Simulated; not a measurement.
**Pt: energies, forces and stress near the listed structure**

A set of self-consistent runs on Pt under further strains and shifts, swapped elements, other functionals, to map its energy surface near the listed cell.

The COD entry's cell or inner coordinates are ideal or old and differ from later refinements, so a difference from it is no clean test against experiment.

Computed with an electronic-structure code (DFT PBE, scalar-relativistic, plane waves, PAW, unless a step's input says otherwise).

1 further run of the same task is left out (set aside as unsound or not needed).

### 1 Starting point

Symmetry: Fm-3m, No. 225, cubic system. Conventional cell: a = 3.916 Å, b = 3.916 Å, c = 3.916 Å, α = 90.00°, β = 90.00°, γ = 90.00°. Pt (site symmetry m-3m) is surrounded by 12 Pt at 2.77 Å.

Coordinates:

```xyz
1
Lattice="0.0000 1.9579 1.9579 1.9579 0.0000 1.9579 1.9579 1.9579 0.0000" Properties=species:S:1:pos:R:3 pbc="T T T"
Pt    0.0000    0.0000    0.0000
```

The structure comes from the Crystallography Open Database.

### 2 Another functional, on a distorted cell: LDA

What differs from the listed cell: strain xx, yy, zz, yz, xz, xy = +2.8, +2.8, +2.8, +0.0, +0.0, +0.0 %.

File input.yaml:

```yaml
crystal:
  lattice:
    - [0.0, 2.013543518, 2.013543518]
    - [2.013543518, 0.0, 2.013543518]
    - [2.013543518, 2.013543518, 0.0]
  atoms:
    - { symbol: Pt, position: [0.0, 0.0, 0.0] }
basis:
  ecutwfc: 420
kpoints:
  mp_grid: { grid: [18, 18, 18] }
hamiltonian:
  xc: lda
scf:
  occupations: { method: gaussian, width: 0.1 }
output:
  forces: true
  stress: true
  eigenvalues: true
```

The run is started by

```sh
dft run input.yaml --threads 1 --pin off --max-ram 1331MiB --backend cpu --events-out ev --progress --plain --runs-dir out
```

What it wrote, cut to the lines that bear on the results:

```text
Warning: RAYON_NUM_THREADS=1 ignored (pool sized by the plan → 1); use --threads N
[...]
Pseudopotentials: kind: paw
Pseudopotential: Pt, paw, valence charge 18, recommended cutoff 420 eV (normal), Pt.paw
Functional definition: SPW92
[...]
Crystal: 1 atoms, lattice volume = 16.327 Å³
Basis set: ecut = 420 eV, 331 PW (Γ)
Bands: 13, of which v1, the nominal top of the filled ones, is band 9 counted from 1 (8 counted from 0)
Symmetry: 48 space group operations
Space group: Fm-3m (ITA 225), of the structure as read, at distance tolerance 2.5e-5 Å
k-points: 195 of 5832
[...]
SCF iter   1: F=—  HF=-12244.862299 eV  |F-HF|=—  |Δ(HF+E_count)|=         —  Δρ=7.55e-3  dr2=4.80e-3  ethr=1.77e-3  ⟨swp⟩=5.0  Hψ=14036  notcnv=0
[...]
SCF iter   6: F=-12244.860784 eV  HF=-12244.860784 eV  |F-HF|=4.00e-11  |Δ(HF+E_count)|=  1.73e-10  Δρ=7.19e-7  dr2=4.34e-11  ethr=1.87e-12  ⟨swp⟩=1.0  Hψ=7659  notcnv=0
[...]
SCF converged after 6 iterations
Free energy (F): -12244.860784 eV
[...]
E sigma→0 (E₀):  -12244.854738 eV
Entropy (-TS):   -0.012092 eV (-12.092 meV/atom)
Fermi energy:    20.666110 eV
[...]
--- Forces (eV/Å), atoms counted from 1 ---
  atom   1  Pt    -0.00000000    -0.00000000     0.00000000
[...]
--- Stress (GPa, compression-positive) ---
      -23.641166       0.000000      -0.000000
        0.000000     -23.641166      -0.000000
        0.000000       0.000000     -23.641166
  P = ⅓ Tr σ = -23.6412 GPa (-236.412 kbar)
--- Band table (eV; the first three rows and the last of 195) ---
  k-point 0: bands = ["-77.6960", "-31.6200", "-31.6200", "-31.6200", "11.2257", "17.3057", "17.3057", "17.3057", "19.2312", "19.2312", "35.4822", "39.9263", "39.9263"]
[...]
```

Wall time 9.1 s (1 thread of an x86-64 CPU, shared host); peak memory 0.32 GiB.

### 3 A run with other settings

Changes to input.yaml since step 2:

```diff
@@ -10,3 +10,3 @@
 kpoints:
-  mp_grid: { grid: [18, 18, 18] }
+  mp_grid: { grid: [1, 1, 1] }
 hamiltonian:
@@ -15,5 +15,6 @@
   occupations: { method: gaussian, width: 0.1 }
+  max_iter: 50
 output:
   forces: true
+  eigenvalues: true
   stress: true
-  eigenvalues: true
```

The run is started by

```sh
dft run input.yaml --threads 1 --pin off --max-ram 1331MiB --backend cpu --events-out ev --progress --plain --runs-dir out
```

What it wrote, cut to the lines that bear on the results:

```text
Warning: RAYON_NUM_THREADS=1 ignored (pool sized by the plan → 1); use --threads N
[...]
Pseudopotentials: kind: paw
Pseudopotential: Pt, paw, valence charge 18, recommended cutoff 420 eV (normal), Pt.paw
Functional definition: SPW92
[...]
Crystal: 1 atoms, lattice volume = 16.327 Å³
Basis set: ecut = 420 eV, 331 PW (Γ)
Bands: 13, of which v1, the nominal top of the filled ones, is band 9 counted from 1 (8 counted from 0)
Symmetry: 48 space group operations
Space group: Fm-3m (ITA 225), of the structure as read, at distance tolerance 2.5e-5 Å
k-points: 1
[...]
SCF iter   1: F=—  HF=-12253.768409 eV  |F-HF|=—  |Δ(HF+E_count)|=         —  Δρ=1.31e-1  dr2=6.33e-1  ethr=1.77e-3  ⟨swp⟩=5.0  Hψ=71  notcnv=0
[...]
SCF iter   7: F=-12253.561496 eV  HF=-12253.561496 eV  |F-HF|=1.09e-11  |Δ(HF+E_count)|=  2.66e-10  Δρ=6.27e-7  dr2=2.91e-11  ethr=7.02e-11  ⟨swp⟩=2.0  Hψ=40  notcnv=0
[...]
SCF converged after 7 iterations
Free energy (F): -12253.561496 eV
[...]
E sigma→0 (E₀):  -12253.505078 eV
Entropy (-TS):   -0.112838 eV (-112.838 meV/atom)
Fermi energy:    18.956434 eV
[...]
--- Forces (eV/Å), atoms counted from 1 ---
  atom   1  Pt    -0.00000000     0.00000000     0.00000000
[...]
--- Stress (GPa, compression-positive) ---
      -60.961912       0.000000       0.000000
        0.000000     -60.961912      -0.000000
        0.000000      -0.000000     -60.961912
  P = ⅓ Tr σ = -60.9619 GPa (-609.619 kbar)
--- Band table (eV) ---
  k-point 0: bands = ["-77.9104", "-31.7881", "-31.7881", "-31.7881", "11.2550", "17.3888", "17.3888", "17.3888", "18.9564", "18.9564", "35.8798", "39.7862", "39.7862"]
```

Run time: 1.4 s. Hardware: 1 thread of an x86-64 CPU, shared host; peak memory 0.26 GiB.

### 4 A look at that input

The program finished normally. It gives a pressure of -61 GPa, far from the sound run.

In the input, kpoints.mp_grid.grid is [1, 1, 1]. The zone is sampled at a single point, which suits only large cells or molecules.

The way back: set kpoints.mp_grid.grid to [18, 18, 18].

| run | ending | energy change | pressure (GPa) | gap (eV) | force (eV/Å) | cycles | time |
| --- | --- | --- | --- | --- | --- | --- | --- |
| step 2 | converged | 0 | -23.6 | 0.00 | 0.00 | 6 | 9.1 s |
| altered | converged | -8.70 eV/atom | -61.0 | 0.00 | 0.00 | 7 | 1.4 s |

Changing the k-point mesh moves the energy by -8.70 eV/atom, and the pressure goes from -23.6 to -61.0 GPa. Sampling errors of the energy have no fixed sign. Cost: 7 SCF cycles against 6, 1.4 s against 9.1 s.

### 5 Another functional, on a distorted cell: r2SCAN

Against the listed cell: strain xx, yy, zz, yz, xz, xy = +3.6, +3.6, +3.6, +0.0, +0.0, +0.0 %.

File input.yaml:

```yaml
crystal:
  lattice:
    - [0.0, 2.029187139, 2.029187139]
    - [2.029187139, 0.0, 2.029187139]
    - [2.029187139, 2.029187139, 0.0]
  atoms:
    - { symbol: Pt, position: [0.0, 0.0, 0.0] }
basis:
  ecutwfc: 500
kpoints:
  mp_grid: { grid: [18, 18, 18] }
hamiltonian:
  xc: r2scan
scf:
  occupations: { method: gaussian, width: 0.1 }
output:
  forces: true
  stress: true
  eigenvalues: true
```

The run is started by

```sh
dft run input.yaml --threads 1 --pin off --max-ram 1331MiB --backend cpu --events-out ev --progress --plain --runs-dir out
```

What it wrote, cut to the lines that bear on the results:

```text
Warning: RAYON_NUM_THREADS=1 ignored (pool sized by the plan → 1); use --threads N
[...]
Pseudopotentials: kind: paw
Pseudopotential: Pt, paw, valence charge 18, recommended cutoff 500 eV (meta_gga), Pt.paw
Functional definition: r2SCAN
[...]
Crystal: 1 atoms, lattice volume = 16.711 Å³
Basis set: ecut = 500 eV, 411 PW (Γ), exchange–correlation on 96×96×96 points (64 copies of the dense FFT grid, shifted against one another)
Bands: 13, of which v1, the nominal top of the filled ones, is band 9 counted from 1 (8 counted from 0)
Symmetry: 48 space group operations
Space group: Fm-3m (ITA 225), of the structure as read, at distance tolerance 2.6e-5 Å
k-points: 195 of 5832
[...]
SCF iter   1: F=—  HF=-12536.692966 eV  |F-HF|=—  |Δ(HF+E_count)|=         —  Δρ=1.43e-2  dr2=2.81e-2  dr2_τ=8.60e-3  ethr=1.77e-3  ⟨swp⟩=5.0  Hψ=13722  notcnv=0
[...]
SCF iter   6: F=-12536.696364 eV  HF=-12536.696364 eV  |F-HF|=1.88e-8  |Δ(HF+E_count)|=   2.79e-8  Δρ=2.77e-5  dr2=8.59e-8  dr2_τ=5.74e-9  ethr=5.56e-10  ⟨swp⟩=5.0  Hψ=11607  notcnv=0
[...]
SCF converged after 6 iterations
Free energy (F): -12536.696364 eV
[...]
E sigma→0 (E₀):  -12536.690555 eV
Entropy (-TS):   -0.011617 eV (-11.617 meV/atom)
Fermi energy:    20.114888 eV
[...]
--- Forces (eV/Å), atoms counted from 1 ---
  atom   1  Pt    -0.00000000    -0.00000000    -0.00000000
[...]
--- Stress (GPa, compression-positive) ---
      -18.807901       0.000000      -0.000000
       -0.000000     -18.807901       0.000000
       -0.000000       0.000000     -18.807901
  P = ⅓ Tr σ = -18.8079 GPa (-188.079 kbar)
--- Band table (eV; the first three rows and the last of 195) ---
  k-point 0: bands = ["-80.0633", "-33.4987", "-33.4987", "-33.4987", "10.7779", "16.7977", "16.7977", "16.7977", "18.6145", "18.6145", "35.6883", "40.2609", "40.2609"]
[...]
```

It took 14 s on 1 thread of an x86-64 CPU, shared host; peak memory 0.4 GiB.

### 6 Functional and cell changed: r2SCAN

Against the listed cell: strain xx, yy, zz, yz, xz, xy = -2.5, -2.5, -2.5, +0.0, +0.0, +0.0 %.

Changes to input.yaml since step 5:

```diff
@@ -2,5 +2,5 @@
   lattice:
-    - [0.0, 2.029187139, 2.029187139]
-    - [2.029187139, 0.0, 2.029187139]
-    - [2.029187139, 2.029187139, 0.0]
+    - [0.0, 1.908345551, 1.908345551]
+    - [1.908345551, 0.0, 1.908345551]
+    - [1.908345551, 1.908345551, 0.0]
   atoms:
```

The run is started by

```sh
dft run input.yaml --threads 1 --pin off --max-ram 1331MiB --backend cpu --events-out ev --progress --plain --runs-dir out
```

What it wrote, cut to the lines that bear on the results:

```text
Warning: RAYON_NUM_THREADS=1 ignored (pool sized by the plan → 1); use --threads N
[...]
Pseudopotentials: kind: paw
Pseudopotential: Pt, paw, valence charge 18, recommended cutoff 500 eV (meta_gga), Pt.paw
Functional definition: r2SCAN
[...]
Crystal: 1 atoms, lattice volume = 13.900 Å³
Basis set: ecut = 500 eV, 339 PW (Γ), exchange–correlation on 80×80×80 points (64 copies of the dense FFT grid, shifted against one another)
Bands: 13, of which v1, the nominal top of the filled ones, is band 9 counted from 1 (8 counted from 0)
Symmetry: 48 space group operations
Space group: Fm-3m (ITA 225), of the structure as read, at distance tolerance 2.4e-5 Å
k-points: 195 of 5832
[...]
SCF iter   1: F=—  HF=-12536.649219 eV  |F-HF|=—  |Δ(HF+E_count)|=         —  Δρ=1.33e-2  dr2=1.78e-2  dr2_τ=1.64e-2  ethr=1.77e-3  ⟨swp⟩=5.0  Hψ=14081  notcnv=0
[...]
SCF iter   6: F=-12536.656220 eV  HF=-12536.656220 eV  |F-HF|=1.09e-10  |Δ(HF+E_count)|=   3.33e-7  Δρ=1.60e-5  dr2=9.06e-9  dr2_τ=9.22e-9  ethr=5.56e-10  ⟨swp⟩=5.2  Hψ=11626  notcnv=0
[...]
SCF converged after 6 iterations
Free energy (F): -12536.656220 eV
[...]
E sigma→0 (E₀):  -12536.651763 eV
Entropy (-TS):   -0.008916 eV (-8.916 meV/atom)
Fermi energy:    25.781057 eV
[...]
--- Forces (eV/Å), atoms counted from 1 ---
  atom   1  Pt     0.00000000     0.00000000    -0.00000000
[...]
--- Stress (GPa, compression-positive) ---
       33.553755       0.000000      -0.000000
       -0.000000      33.553755       0.000000
        0.000000      -0.000000      33.553755
  P = ⅓ Tr σ = 33.5538 GPa (335.538 kbar)
--- Band table (eV; the first three rows and the last of 195) ---
  k-point 0: bands = ["-75.1194", "-28.4287", "-28.4287", "-28.4287", "14.3278", "21.2978", "21.2978", "21.2978", "23.7826", "23.7826", "40.8472", "46.4855", "46.4855"]
[...]
```

It took 15 s on 1 thread of an x86-64 CPU, shared host; peak memory 0.36 GiB.

[end of part 1 of 2]
